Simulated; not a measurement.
# Ge: a test of stability by relaxation, part 2 of 2

Aim: for Ge, disturb the structure and relax it again.

DFT PBEsol, scalar-relativistic, plane waves, PAW. The steps go on from the part before.

## 7. Changed: chi_scale 0.3

Input file input.yaml:

```yaml
crystal:
  lattice:
    - [3.797052877, 0.0, 0.0]
    - [-1.8985264385, 3.288344251, 0.0]
    - [0.0, 0.0, 6.2493425294]
  atoms:
    - { symbol: Ge, position: [0.0, 0.0, 0.0711485552] }
    - { symbol: Ge, position: [0.0, 0.0, 0.5711485552] }
    - { symbol: Ge, position: [0.3333333333, 0.6666666667, 0.8211514448] }
    - { symbol: Ge, position: [0.6666666667, 0.3333333333, 0.3211514448] }
basis:
  ecutwfc: 420
kpoints:
  mp_grid: { grid: [12, 12, 6] }
hamiltonian:
  xc: pbesol
scf:
  occupations: { method: gaussian, width: 0.15 }
  initial_density: { chi_scale: 0.3 }
output:
  forces: true
  eigenvalues: true
  stress: true
```

Run with:

```bash
> dft run input.yaml --threads 2 --pin off --max-ram 5120MiB --backend cpu --events-out ev --progress --plain --runs-dir out
```

Log (excerpt; [...] marks lines left out):

```text
Warning: the atoms were moved onto the symmetric positions of the space group found under crystal.symmetry.tolerance 1.0e-5 (fractional; no operation is sought that the atoms, as they stand in a round, miss by more than twice it, and no atom is moved by as much as it), and the run uses [...]
Warning: RAYON_NUM_THREADS=2 ignored (pool sized by the plan → 2); use --threads N
[...]
Pseudopotentials: kind: paw
Pseudopotential: Ge, paw, valence charge 14, recommended cutoff 420 eV (normal), Ge.paw
Functional definition: PBEsol
[...]
Crystal: 4 atoms, lattice volume = 78.029 Å³
Basis set: ecut = 420 eV, 1521 PW (Γ), exchange–correlation on 54×54×90 points (8 copies of the dense FFT grid, shifted against one another)
Bands: 34, of which v1, the nominal top of the filled ones, is band 28 counted from 1 (27 counted from 0)
Symmetry: 24 space group operations
Space group: P63/mmc (ITA 194), of the structure as read, at distance tolerance 4.3e-5 Å
k-points: 76 of 864
[...]
SCF iter   1: F=—  HF=-17013.146200 eV  |F-HF|=—  |Δ(HF+E_count)|=         —  Δρ=1.93e-2  dr2=2.17e-1  ethr=3.10e-3  ⟨swp⟩=5.3  Hψ=8903  notcnv=0  defer=2
[...]
SCF iter   8: F=-17013.116777 eV  HF=-17013.116777 eV  |F-HF|=8.83e-9  |Δ(HF+E_count)|=   2.90e-7  Δρ=6.94e-6  dr2=3.20e-8  ethr=1.79e-10  ⟨swp⟩=7.6  Hψ=10448  notcnv=0
[...]
SCF converged after 8 iterations
Free energy (F): -17013.116777 eV
[...]
E sigma→0 (E₀):  -17013.104896 eV
Entropy (-TS):   -0.023762 eV (-5.940 meV/atom)
Fermi energy:    10.343328 eV
[...]
--- Forces (eV/Å), atoms counted from 1 ---
  atom   1  Ge     0.00000000     0.00000000     0.00000000
  atom   2  Ge     0.00000000     0.00000000     0.00000000
  atom   3  Ge     0.00000000     0.00000000     0.00000000
  atom   4  Ge    -0.00000000    -0.00000000     0.00000000
[...]
--- Stress (GPa, compression-positive) ---
        0.032320       0.000000       0.000000
        0.000000       0.032320       0.000000
        0.000000       0.000000      -0.169932
  P = ⅓ Tr σ = -0.0351 GPa (-0.351 kbar)
--- Band table (eV; the first three rows and the last of 76) ---
[...]
```

It took 5.2 s on 2 threads of Arm Neoverse V2, shared host; peak memory 0.41 GiB.

```
    run     ending  energy change  pressure (GPa)  gap (eV)  force (eV/Å)  cycles   time
 step 6  converged              0             0.0      0.00          0.00       7  6.5 s
variant  converged   0.0 meV/atom             0.0      0.00          0.00       8  5.2 s
```

With the changed start the energy agrees within 0.5 meV/atom.

## 8. Breaking the symmetry

Atom 3 moved 1.20 Å. Displacements in the unstrained cell, with the mean shift removed:

```
atom  ux (Å)  uy (Å)  uz (Å)
 Ge1   0.222  -0.199  -0.035
 Ge2   0.222  -0.199  -0.035
 Ge3  -0.665   0.597   0.105
 Ge4   0.222  -0.199  -0.035
```

## 9. Single point of the disturbed structure

Input file input.yaml:

```yaml
crystal:
  lattice:
    - [3.797052877, 0.0, 0.0]
    - [-1.8985264385, 3.288344251, 0.0]
    - [0.0, 0.0, 6.2493425294]
  atoms:
    - { symbol: Ge, position: [0.0281642261, -0.0604963173, 0.0655316306] }
    - { symbol: Ge, position: [0.0281642261, -0.0604963173, 0.5655316306] }
    - { symbol: Ge, position: [0.248840655, 0.8481556185, 0.8380051081] }
    - { symbol: Ge, position: [0.6948308928, 0.2728370161, 0.3155316306] }
basis:
  ecutwfc: 420
kpoints:
  mp_grid: { grid: [12, 12, 6] }
hamiltonian:
  xc: pbesol
scf:
  occupations: { method: gaussian, width: 0.15 }
output:
  forces: true
  stress: true
  eigenvalues: true
```

Run with:

```bash
> dft run input.yaml --threads 2 --pin off --max-ram 5120MiB --backend cpu --events-out ev --progress --plain --runs-dir out
```

Log (excerpt; [...] marks lines left out):

```text
Warning: RAYON_NUM_THREADS=2 ignored (pool sized by the plan → 2); use --threads N
[...]
[... 3 set-up lines as earlier in the session ...]
[...]
Crystal: 4 atoms, lattice volume = 78.029 Å³
Basis set: ecut = 420 eV, 1521 PW (Γ), exchange–correlation on 54×54×90 points (8 copies of the dense FFT grid, shifted against one another)
Bands: 34, of which v1, the nominal top of the filled ones, is band 28 counted from 1 (27 counted from 0)
[... 1 set-up line as earlier in the session ...]
Space group: P1 (ITA 1), of the structure as read, at distance tolerance 4.3e-5 Å
k-points: 436 of 864 (time reversal used)
[...]
SCF iter   1: F=—  HF=-17006.702132 eV  |F-HF|=—  |Δ(HF+E_count)|=         —  Δρ=3.44e-3  dr2=2.15e-2  ethr=1.77e-3  ⟨swp⟩=5.5  Hψ=55754  notcnv=0
[...]
SCF iter   8: F=-17006.698415 eV  HF=-17006.698415 eV  |F-HF|=1.43e-8  |Δ(HF+E_count)|=   4.74e-7  Δρ=8.01e-6  dr2=7.86e-8  ethr=1.79e-10  ⟨swp⟩=7.1  Hψ=66555  notcnv=0
[...]
SCF converged after 8 iterations
Free energy (F): -17006.698415 eV
[...]
E sigma→0 (E₀):  -17006.688876 eV
Entropy (-TS):   -0.019079 eV (-4.770 meV/atom)
Fermi energy:    10.057762 eV
[...]
--- Forces (eV/Å), atoms counted from 1 ---
  atom   1  Ge   -11.21912984     3.23222345    15.88829731
  atom   2  Ge    -3.70665466     1.04012519    -6.55179509
  atom   3  Ge    14.68414554    -4.38416609    -9.53733938
  atom   4  Ge     0.24163187     0.11181658     0.20083864
[...]
--- Stress (GPa, compression-positive) ---
       29.210885      -8.504050     -18.933309
       -8.504049       1.572315       5.688550
      -18.933312       5.688551      69.089629
  P = ⅓ Tr σ = 33.2909 GPa (332.909 kbar)
--- Band table (eV; the first three rows and the last of 436) ---
[...]
```

Run time: 47 s. Hardware: 2 threads of Arm Neoverse V2, shared host; peak memory 0.98 GiB.

## 10. Relaxing from there

Changes to input.yaml since step 9:

```diff
@@ -22 +22,5 @@
   eigenvalues: true
+relax:
+  adjacent_minimum: "off"
+  f_tol: 0.01
+  max_steps: 80
```

Run with:

```bash
> dft run input.yaml --threads 2 --pin off --max-ram 5120MiB --backend cpu --events-out ev --progress --plain --runs-dir out
```

Log (excerpt; [...] marks lines left out):

```text
Warning: output.stress: scf.convergence.dr2_threshold = 1e-7 eV (the SCF's general default) is looser than the 4e-10 eV advised for a printed stress (1e-10 eV for each atom of the cell: 4). What an SCF threshold leaves in a stress goes as its square root, and in the free energy as the [...]
Warning: RAYON_NUM_THREADS=2 ignored (pool sized by the plan → 2); use --threads N
[...]
[... 3 set-up lines as earlier in the session ...]
[...]
Crystal: 4 atoms, lattice volume = 78.029 Å³
Basis set: ecut = 420 eV, 1521 PW (Γ), exchange–correlation on 54×54×90 points (8 copies of the dense FFT grid, shifted against one another)
Bands: 34, of which v1, the nominal top of the filled ones, is band 28 counted from 1 (27 counted from 0)
[... 2 set-up lines as earlier in the session ...]
k-points: 436 of 864 (time reversal used)
[...]
E sigma→0 (E₀):  -17013.104896 eV
Entropy (-TS):   -0.023762 eV (-5.941 meV/atom)
Fermi energy:    10.343337 eV
[...]
--- Forces (eV/Å), atoms counted from 1 ---
  atom   1  Ge     0.00041865     0.00018267     0.00025689
  atom   2  Ge    -0.00042833     0.00025654     0.00079952
  atom   3  Ge     0.00016544    -0.00057821    -0.00051040
  atom   4  Ge    -0.00015628     0.00014200    -0.00051984
[...]
--- Stress (GPa, compression-positive) ---
        0.033444      -0.000507       0.000001
       -0.000507       0.031153       0.000002
        0.000001       0.000002      -0.169936
  P = ⅓ Tr σ = -0.0351 GPa (-0.351 kbar)
--- Band table (eV; the first three rows and the last of 436) ---
[...]
--- Relaxed structure (8 steps of the walk, 8 accepted, 0 SCFs on fresh bases) ---
  F+E_penalty+E_count = -17013.11677683 eV   max|allowed force component| = 7.930e-4 eV/Å
  atoms:
    - { symbol: Ge, position: [-5.3186146994696175e-5, -4.151350297575507e-6, 0.07112941441883003] }
    - { symbol: Ge, position: [4.416807995815363e-5, -1.4533987242877966e-5, 0.5711144491267016] }
    - { symbol: Ge, position: [0.33334044327858714, 0.6666993942323436, 0.8211778070919333] }
    - { symbol: Ge, position: [0.6666685747884492, 0.3333192911051967, 0.3211783292625353] }
```

Wall time 6.5 min (2 threads of Arm Neoverse V2, shared host); peak memory 1 GiB.

Relaxation path:

```csv
step,E - E(step 1) (eV/cell),largest force component (eV/Å)
1,0.0000,15.8881
2,-4.5924,4.6798
3,-5.5532,2.3183
4,-6.0213,0.9534
5,-6.2873,0.6522
6,-6.4180,0.0291
7,-6.4180,0.0291
8,-6.4184,0.0008
```

Step 1 is the start.

## 11. Outcome

What follows sums up all 2 parts.

| quantity | value |
| --- | --- |
| cost of the disturbance (test of stability by relaxation, step 8) | 1604.6 meV/atom |
| end of the relaxation, from the reference (test of stability by relaxation, step 8) | +0.0 meV/atom |
| final space group (test of stability by relaxation, step 8) | P6_3/mmc (tolerance 0.05 Å; reference P6_3/mmc) |
| step 3, run with ecutwfc 33.1 Ry (against step 2) | -0.4 meV/atom |
| step 7, run with chi_scale 0.3 (against step 6) | 0.0 meV/atom |

Test of stability by relaxation, step 4: this part did not finish, so it gives no result. Test of stability by relaxation, step 8: the relaxation returns to the undisturbed structure, within 1.5 meV/atom: a sign of a true local minimum against this disturbance. Where forces pass 15 eV/Å atoms stand far too close, the PAW spheres overlap strongly and those numbers are rough.
